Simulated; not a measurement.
# TiCo3: how settings move the results, part 2 of 2

Aim, for TiCo3: see how the k-point mesh shifted by half a step moves the results.

DFT r2SCAN, scalar-relativistic, plane waves, PAW. Earlier steps stand in the parts before.

## Step 5: K-point mesh shifted by half a step: 10×10×10

input.yaml reads:

```yaml
crystal:
  lattice:
    - [3.614, 0.0, 0.0]
    - [0.0, 3.614, 0.0]
    - [0.0, 0.0, 3.614]
  atoms:
    - { symbol: Ti, position: [0.0, 0.0, 0.0], spin: -0.74 }
    - { symbol: Co, position: [0.0, 0.5, 0.5], spin: 1.48 }
    - { symbol: Co, position: [0.5, 0.0, 0.5], spin: 1.48 }
    - { symbol: Co, position: [0.5, 0.5, 0.0], spin: 1.48 }
basis:
  ecutwfc: 500
kpoints:
  mp_grid: { grid: [10, 10, 10], shift: [0.5, 0.5, 0.5] }
hamiltonian:
  xc: r2scan
scf:
  occupations: { method: gaussian, width: 0.1 }
output:
  forces: true
  stress: true
  eigenvalues: true
  populations: true
magnetization:
  spin_polarized: true
```

Run with:

```
$ dft run input.yaml --threads 1 --pin off --max-ram 2560MiB --backend cpu --events-out ev --progress --plain --runs-dir out
```

Output:

```text
Warning: RAYON_NUM_THREADS=1 ignored (pool sized by the plan → 1); use --threads N
Engine: dft, x86_64-unknown-linux-gnu
Pseudopotentials: kind: paw
Pseudopotential: Ti, paw, valence charge 12, recommended cutoff 500 eV (meta_gga), Ti.paw
Pseudopotential: Co, paw, valence charge 17, recommended cutoff 500 eV (meta_gga), Co.paw
Functional definition: r2SCAN
  parameter k0 = 0.174
  parameter k1 = 0.065
  parameter a1 = 4.9479
  exchange = r2scan_x(k0 = k0, k1 = k1, a1 = a1)
  correlation = r2scan_c
Crystal: 4 atoms, lattice volume = 47.202 Å³
Basis set: ecut = 500 eV, 1213 PW (Γ), exchange–correlation on 108×108×108 points (64 copies of the dense FFT grid, shifted against one another)
Bands: 41, of which v1, the nominal top of the filled ones, is band 32 counted from 1 (31 counted from 0)
Symmetry: 48 space group operations
Space group: Pm-3m (ITA 221), of the structure as read, at distance tolerance 3.6e-5 Å
Magnetic group: BNS 221.92 (UNI 1594), of the structure as read, at distance tolerance 3.6e-5 Å
k-points: 35 of 1000
Non-local potential: Ti, projectors of the file, l = 0: 3, l = 1: 2, l = 2: 3, l = 3: 1
Non-local potential: Co, projectors of the file, l = 0: 3, l = 1: 2, l = 2: 3, l = 3: 1
PAW form: soft (Blöchl's): semilocal exchange-correlation on the pseudo side does not see the compensation charge
PAW frozen core: Ti, regenerated for the run's functional (the file was generated under x = pbe(κ = 0.804, μ = 0.2195149727645171), c = pbe(β = 0.06672455060314922))
PAW frozen core: Co, regenerated for the run's functional (the file was generated under x = pbe(κ = 0.804, μ = 0.2195149727645171), c = pbe(β = 0.06672455060314922))
PAW one-centre angular grid: Ti, 590 points (default); XC on 160 Gauss nodes
PAW one-centre angular grid: Co, 590 points (default); XC on 160 Gauss nodes
Initial density: superposition of atomic densities (chi_scale 0.1, normalization cell)
Starting moments: Σ|m| = 5.18 μB on 4 of 4 sites
Initial wavefunctions: pseudopotential atomic-orbital guess
Functional: x = r2scan, c = r2scan; τ floored in thin density (d = 2e-4 eV/Å³)
SCF iter   1: F=—  HF=-17898.096371 eV  |F-HF|=—  |Δ(HF+E_count)|=         —  Δρ=6.36e-2 (↑4.05e-2 ↓6.36e-2)  dr2=3.18e0  dr2_τ=2.79e-2  dr2_m=9.96e-2  M=3.125 μB ∫|m|=4.832 μB  β_m=1.00  ethr=3.10e-3  ⟨swp⟩=5.3  Hψ=8843  notcnv=0
Mixer restart at iter 1: flushing history
preconditioner: auto → Kerker (q_TF=auto, 2.863 Å⁻¹)  [metal: Δε(μ)=0.010 eV  Ē_g=6.145 eV  σ=0.100 eV  W_gap=0.06  n_scr=18 (ndim 8)  ℏωp=30.1 eV  f_vac=0.000  D(μ)=4.22/eV (n_scr^D=56)]
spin=Collinear: Kerker preconditioning applied to the charge; magnetization (m = ρ↑ − ρ↓) channel mixes plain (no charge-response kernel on spin).
SCF iter   2: F=—  HF=-17897.345193 eV  |F-HF|=—  |Δ(HF+E_count)|=   7.51e-1  Δρ=2.40e-2 (↑2.02e-2 ↓2.40e-2)  dr2=8.90e-1  dr2_τ=1.89e-2  dr2_m=1.97e-2  M=2.933 μB ∫|m|=5.059 μB  β_m=1.00  ethr=3.10e-3  ⟨swp⟩=2.5  Hψ=4984  notcnv=0  defer=102  κ⁻¹=1.0e0(r=1)
SCF iter   3: F=—  HF=-17898.243361 eV  |F-HF|=—  |Δ(HF+E_count)|=   8.98e-1  Δρ=1.70e-2 (↑1.70e-2 ↓1.68e-2)  dr2=5.86e-1  dr2_τ=1.55e-3  dr2_m=3.33e-3  M=2.896 μB ∫|m|=5.164 μB  β_m=1.00  ethr=1.41e-3  ⟨swp⟩=2.1  Hψ=3564  notcnv=0  defer=103  κ⁻¹=3.2e-2(r=2)
SCF iter   4: F=—  HF=-17899.457076 eV  |F-HF|=—  |Δ(HF+E_count)|=    1.21e0  Δρ=1.00e-2 (↑8.37e-3 ↓1.00e-2)  dr2=1.86e-1  dr2_τ=4.51e-4  dr2_m=1.87e-3  M=2.866 μB ∫|m|=5.215 μB  β_m=1.00  ethr=9.29e-4  ⟨swp⟩=3.0  Hψ=5226  notcnv=0  defer=102  κ⁻¹=1.2e-2(r=3)
SCF iter   5: F=—  HF=-17899.668827 eV  |F-HF|=—  |Δ(HF+E_count)|=         —  Δρ=5.75e-3 (↑5.75e-3 ↓5.19e-3)  dr2=4.69e-2  dr2_τ=7.30e-4  dr2_m=1.01e-3  M=2.856 μB ∫|m|=5.242 μB  β_m=1.00  ethr=2.95e-4  ⟨swp⟩=2.3  Hψ=4899  notcnv=0  defer=110
Mixer restart at iter 5: flushing history
SCF iter   6: F=—  HF=-17899.672992 eV  |F-HF|=—  |Δ(HF+E_count)|=   4.17e-3  Δρ=4.56e-3 (↑4.56e-3 ↓4.28e-3)  dr2=2.87e-2  dr2_τ=3.27e-4  dr2_m=5.40e-4  M=2.856 μB ∫|m|=5.283 μB  β_m=1.00  ethr=7.45e-5  ⟨swp⟩=2.0  Hψ=3424  notcnv=0  defer=110  κ⁻¹=1.0e0(r=1)
SCF iter   7: F=—  HF=-17899.686111 eV  |F-HF|=—  |Δ(HF+E_count)|=   1.31e-2  Δρ=2.47e-3 (↑2.47e-3 ↓2.03e-3)  dr2=5.16e-3  dr2_τ=5.16e-5  dr2_m=1.39e-4  M=2.856 μB ∫|m|=5.376 μB  β_m=1.00  ethr=4.56e-5  ⟨swp⟩=2.0  Hψ=4720  notcnv=0  defer=110  κ⁻¹=1.2e-2(r=2)
SCF iter   8: F=—  HF=-17899.687799 eV  |F-HF|=—  |Δ(HF+E_count)|=   1.69e-3  Δρ=2.13e-3 (↑1.89e-3 ↓2.13e-3)  dr2=3.66e-3  dr2_τ=7.29e-5  dr2_m=1.44e-5  M=2.856 μB ∫|m|=5.365 μB  β_m=1.00  ethr=8.19e-6  ⟨swp⟩=1.0  Hψ=2910  notcnv=0  defer=110  κ⁻¹=3.6e-3(r=3)
SCF iter   9: F=—  HF=-17899.691449 eV  |F-HF|=—  |Δ(HF+E_count)|=   3.65e-3  Δρ=1.27e-3 (↑1.02e-3 ↓1.27e-3)  dr2=1.14e-3  dr2_τ=2.22e-5  dr2_m=1.40e-5  M=2.856 μB ∫|m|=5.364 μB  β_m=1.00  ethr=5.82e-6  ⟨swp⟩=2.1  Hψ=4035  notcnv=0  defer=110  κ⁻¹=2.4e-3(r=4)
SCF iter  10: F=—  HF=-17899.692659 eV  |F-HF|=—  |Δ(HF+E_count)|=   1.21e-3  Δρ=6.08e-4 (↑6.08e-4 ↓5.34e-4)  dr2=2.04e-4  dr2_τ=3.14e-6  dr2_m=6.37e-6  M=2.857 μB ∫|m|=5.371 μB  β_m=1.00  ethr=1.81e-6  ⟨swp⟩=2.0  Hψ=5465  notcnv=0  defer=110  κ⁻¹=8.7e-5(r=5)
SCF iter  11: F=—  HF=-17899.693296 eV  |F-HF|=—  |Δ(HF+E_count)|=   6.37e-4  Δρ=3.37e-4 (↑1.83e-4 ↓3.37e-4)  dr2=3.83e-5  dr2_τ=7.34e-7  dr2_m=8.05e-6  M=2.856 μB ∫|m|=5.373 μB  β_m=1.00  ethr=3.24e-7  ⟨swp⟩=2.0  Hψ=5109  notcnv=0  defer=110  κ⁻¹=2.7e-5(r=6)
SCF iter  12: F=—  HF=-17899.693346 eV  |F-HF|=—  |Δ(HF+E_count)|=   4.98e-5  Δρ=1.96e-4 (↑1.40e-4 ↓1.96e-4)  dr2=1.40e-5  dr2_τ=2.75e-7  dr2_m=1.54e-6  M=2.857 μB ∫|m|=5.370 μB  β_m=1.00  ethr=6.08e-8  ⟨swp⟩=2.0  Hψ=3770  notcnv=0  defer=110  κ⁻¹=2.6e-5(r=7)
SCF iter  13: F=—  HF=-17899.693391 eV  |F-HF|=—  |Δ(HF+E_count)|=   4.49e-5  Δρ=1.30e-4 (↑8.29e-5 ↓1.30e-4)  dr2=5.79e-6  dr2_τ=1.10e-7  dr2_m=5.32e-7  M=2.857 μB ∫|m|=5.368 μB  β_m=1.00  ethr=2.23e-8  ⟨swp⟩=2.0  Hψ=4561  notcnv=0  defer=110  κ⁻¹=1.2e-5(r=8)
SCF iter  14: F=—  HF=-17899.693416 eV  |F-HF|=—  |Δ(HF+E_count)|=   2.53e-5  Δρ=7.31e-5 (↑4.82e-5 ↓7.31e-5)  dr2=2.79e-6  dr2_τ=3.24e-8  dr2_m=1.80e-7  M=2.857 μB ∫|m|=5.368 μB  β_m=1.00  ethr=9.19e-9  ⟨swp⟩=2.0  Hψ=5088  notcnv=0  defer=110  κ⁻¹=2.0e-6(r=8)
SCF iter  15: F=—  HF=-17899.693419 eV  |F-HF|=—  |Δ(HF+E_count)|=   2.77e-6  Δρ=4.37e-5 (↑2.88e-5 ↓4.37e-5)  dr2=5.61e-7  dr2_τ=1.24e-8  dr2_m=7.62e-8  M=2.857 μB ∫|m|=5.368 μB  β_m=1.00  ethr=4.42e-9  ⟨swp⟩=2.3  Hψ=4966  notcnv=0  defer=110  κ⁻¹=2.0e-5(r=8)
SCF iter  16: F=—  HF=-17899.693422 eV  |F-HF|=—  |Δ(HF+E_count)|=   2.73e-6  Δρ=1.61e-5 (↑1.56e-5 ↓1.61e-5)  dr2=9.84e-8  dr2_τ=6.25e-9  dr2_m=1.21e-8  M=2.857 μB ∫|m|=5.368 μB  β_m=1.00  ethr=8.91e-10  ⟨swp⟩=2.0  Hψ=5103  notcnv=0  defer=110  κ⁻¹=1.2e-5(r=8)
SCF iter  17: F=—  HF=-17899.693423 eV  |F-HF|=—  |Δ(HF+E_count)|=   6.69e-7  Δρ=1.20e-5 (↑7.88e-6 ↓1.20e-5)  dr2=7.24e-8  dr2_τ=8.57e-10  dr2_m=2.76e-9  M=2.857 μB ∫|m|=5.368 μB  β_m=1.00  ethr=1.56e-10  ⟨swp⟩=2.0  Hψ=4644  notcnv=0  defer=110  κ⁻¹=2.2e-6(r=8)
SCF iter  18: F=—  HF=-17899.693423 eV  |F-HF|=—  |Δ(HF+E_count)|=   2.68e-7  Δρ=6.62e-6 (↑5.53e-6 ↓6.62e-6)  dr2=2.53e-8  dr2_τ=3.90e-10  dr2_m=4.63e-10  M=2.857 μB ∫|m|=5.368 μB  β_m=1.00  ethr=1.15e-10  ⟨swp⟩=2.0  Hψ=4352  notcnv=0  defer=110  κ⁻¹=9.4e-6(r=8)
SCF iter  19: F=—  HF=-17899.693423 eV  |F-HF|=—  |Δ(HF+E_count)|=   1.19e-8  Δρ=9.16e-6 (↑6.80e-6 ↓9.16e-6)  dr2=6.54e-8  dr2_τ=4.61e-10  dr2_m=1.03e-9  M=2.857 μB ∫|m|=5.368 μB  β_m=1.00  ethr=4.01e-11  ⟨swp⟩=2.0  Hψ=5079  notcnv=0  defer=110  κ⁻¹=2.2e-4(r=8)
SCF iter  20: F=—  HF=-17899.693423 eV  |F-HF|=—  |Δ(HF+E_count)|=   4.75e-8  Δρ=2.00e-6 (↑1.37e-6 ↓2.00e-6)  dr2=4.91e-9  dr2_τ=7.08e-11  dr2_m=1.20e-10  M=2.857 μB ∫|m|=5.368 μB  β_m=1.00  ethr=4.01e-11  ⟨swp⟩=2.0  Hψ=5084  notcnv=0  defer=110  κ⁻¹=3.6e-5(r=8)
SCF iter  21: F=-17899.693423 eV  HF=-17899.693423 eV  |F-HF|=1.46e-8  |Δ(HF+E_count)|=   1.03e-8  Δρ=3.78e-6 (↑1.60e-6 ↓3.78e-6)  dr2=1.57e-8  dr2_τ=9.78e-11  dr2_m=5.53e-10  M=2.857 μB ∫|m|=5.368 μB  ethr=7.79e-12  ⟨swp⟩=7.0  Hψ=8690  notcnv=0
SCF 1 converged in 21 iterations: F = -17899.693423 eV  dr2 = 1.57e-8
this state was not tested for a lower state beside it, because the mixer in use, unlike msr1, does not test its closes by its own steps (another_mixer; see scf.mixing.algorithm and scf.lower_state_search)
SCF converged after 21 iterations
Magnetization: 2.8566 μB (32.9283 up, 30.0717 down)
Absolute magnetization: 5.3702 μB (∫|ρ↑−ρ↓|, with the PAW one-centre terms)
Spin contamination: 0.5088 ħ² per cell (⟨S²⟩ above its minimum at these occupations)
Per-site moments (μB) at R_I (Å): [(-0.6754116274270968, 1.0541371117233753), (1.3528403201233037, 1.0541371117233753), (1.3528403201233037, 1.0541371117233753), (1.3528403201233041, 1.0541371117233753)]
Free energy (F): -17899.693423 eV
Harris-Foulkes:  -17899.693423 eV  (|F-HF|=1.46e-8)
Internal energy: -17899.678124 eV  (E = F + TS)
E sigma→0 (E₀):  -17899.685773 eV
Entropy (-TS):   -0.015299 eV (-3.825 meV/atom)
Fermi energy:    17.949041 eV
--- Per-component energies (eV) ---
  E_band       = -961.346481
  E_kinetic    = 1641.722695
  E_local      = -9640.254425  (includes V_loc(G=0)·N_el)
  E_nonlocal   = 1374.003232
  E_hartree    = 4070.192898
  E_xc         = -567.701951
  E_vxc        = -825.715549  (∫ρ·V_xc dr)
  E_paw        = -5629.088174  (= ΣΔE_a)
  E_vpaw       = -1705.156178  (= ΣTr[D̂ρ^β])
  E_aug_tail   = 0.000199  (compensation charges beyond the density's cutoff)
  E_vtau       = 53.675834  (kinetic-family band-sum trace: ∫τ·v_τ [+ j·A + Jᵃ·Aᵃ] dr)
  E_ewald      = -9147.413523
  E_core_change = -1.139076  (= ΣΔE_core)
  E_smearing   = -0.015299  (= −TS)
  E_closure    = -0.000000  (closes the sum)
  Σ components = -17899.693423   (vs F -17899.693423, Δ=0.00e0)
--- Forces (eV/Å), atoms counted from 1 ---
  atom   1  Ti    -0.00000000     0.00000000     0.00000000
  atom   2  Co     0.00000000     0.00000000    -0.00000000
  atom   3  Co     0.00000000    -0.00000000    -0.00000000
  atom   4  Co    -0.00000000    -0.00000000     0.00000000
  max |Σ_I F_I| component: 1.15e-28 eV/Å
--- Stress (GPa, compression-positive) ---
       -4.263474      -0.000000       0.000000
        0.000000      -4.263474       0.000000
        0.000000       0.000000      -4.263474
  P = ⅓ Tr σ = -4.2635 GPa (-42.635 kbar)
--- Band table (eV; the first three rows and the last of 70) ---
  k-point 0 ↑: bands = ["-81.8379", "-81.8018", "-81.8018", "-43.7383", "-43.7338", "-43.7338", "-43.5889", "-43.5889", "-43.5863", "-43.5636", "-43.5598", "-43.5598", "-40.8584", "-16.0622", "-16.0613", "-16.0613", "9.3850", "12.7087", "12.7087", "12.8309", "13.5139", "13.5180", "13.5180", "15.4844", "15.5366", "15.5366", "16.0618", "16.0618", "16.4848", "17.0050", "17.0050", "17.1010", "19.6147", "19.6147", "20.0963", "20.6476", "20.6476", "21.4318", "21.4318", "21.7487", "28.9662"]
  k-point 1 ↑: bands = ["-81.8363", "-81.8034", "-81.8018", "-43.7373", "-43.7300", "-43.7246", "-43.5925", "-43.5906", "-43.5847", "-43.5720", "-43.5620", "-43.5617", "-40.8565", "-16.0724", "-16.0621", "-16.0616", "9.6523", "12.7935", "12.8644", "12.9356", "13.5939", "13.6188", "13.6203", "15.3986", "15.5846", "15.5862", "15.9711", "16.0732", "16.3877", "16.6759", "16.7110", "17.0854", "18.7971", "19.5479", "19.7274", "20.0663", "20.8027", "21.1506", "22.3365", "22.4205", "28.8981"]
  k-point 2 ↑: bands = ["-81.8334", "-81.8063", "-81.8018", "-43.7322", "-43.7233", "-43.7112", "-43.5974", "-43.5965", "-43.5836", "-43.5831", "-43.5663", "-43.5652", "-40.8532", "-16.0897", "-16.0627", "-16.0622", "10.1679", "12.8926", "13.1340", "13.1488", "13.7411", "13.8203", "13.8231", "15.2380", "15.6421", "15.6434", "15.8096", "16.0582", "16.1793", "16.1867", "16.3107", "17.0810", "17.5540", "19.4098", "19.4272", "19.5850", "20.6876", "21.0324", "23.4147", "23.4167", "28.6671"]
  k-point 34 ↓: bands = ["-79.6367", "-79.6357", "-79.6357", "-41.6958", "-41.5932", "-41.5854", "-41.5854", "-41.5694", "-41.4285", "-41.4285", "-41.4279", "-41.3654", "-41.3654", "-16.9410", "-16.9401", "-16.9401", "13.1298", "13.2330", "13.2330", "13.9392", "16.7206", "16.7206", "16.8007", "16.8360", "16.8360", "16.8980", "17.0252", "17.1062", "17.1062", "17.4029", "17.4029", "17.4997", "19.0620", "19.2169", "19.2169", "20.0638", "20.0638", "20.3122", "20.6692", "20.6692", "25.9138"]
--- Löwdin populations: 4 sites ---
  site symbol       q [e]    m [muB]
     0     Ti     11.8810    -0.9457
     1     Co     16.7652     1.3592
     2     Co     16.7652     1.3592
     3     Co     16.7652     1.3592
  spilling = 0.013071 (of n_electrons = 63.000000)
```

It took 81 s on 1 thread of Intel Xeon at 2.50GHz (Skylake/Cascade Lake), shared host; peak memory 0.59 GiB.

Read-out: -4474.9214 eV/atom at zero smearing, pressure -4.26 GPa and no gap on the mesh. Site moments in spheres: Ti -0.68, Co +1.35 (×3) μB; cell moment 2.86 μB. The log warns that the state wasn't tested for a lower one.

## Step 6: The sweep of the k-point mesh shifted by half a step side by side

ΔE: energy per atom at zero smearing, less that of the base run (12×12×12 mesh through Γ, Gaussian smearing of 0.1 eV). Pressure is positive in compression.

```
shifted mesh  ΔE (meV/atom)  pressure (GPa)  cell moment (μB)  irreducible points  SCF cycles  CPU time
       6×6×6           2.20           -4.18              2.92                  10          20      33 s
       8×8×8           0.90           -4.40              2.74                  20          21      54 s
    10×10×10          -0.73           -4.26              2.86                  35          21      81 s
```

CPU times come from a shared host, so they are rough.

## Step 7: Summary of results

This closing draws on all 2 parts.

| quantity | value |
| --- | --- |
| largest energy shift, k-point mesh shifted by half a step | 2.20 meV/atom at 6×6×6 |

What this shows: The densest shifted mesh lands 0.73 meV/atom from the base run. The cell's moment varies from 2.74 to 2.92 μB over the series. The magnetic state reached may not be the lowest one.
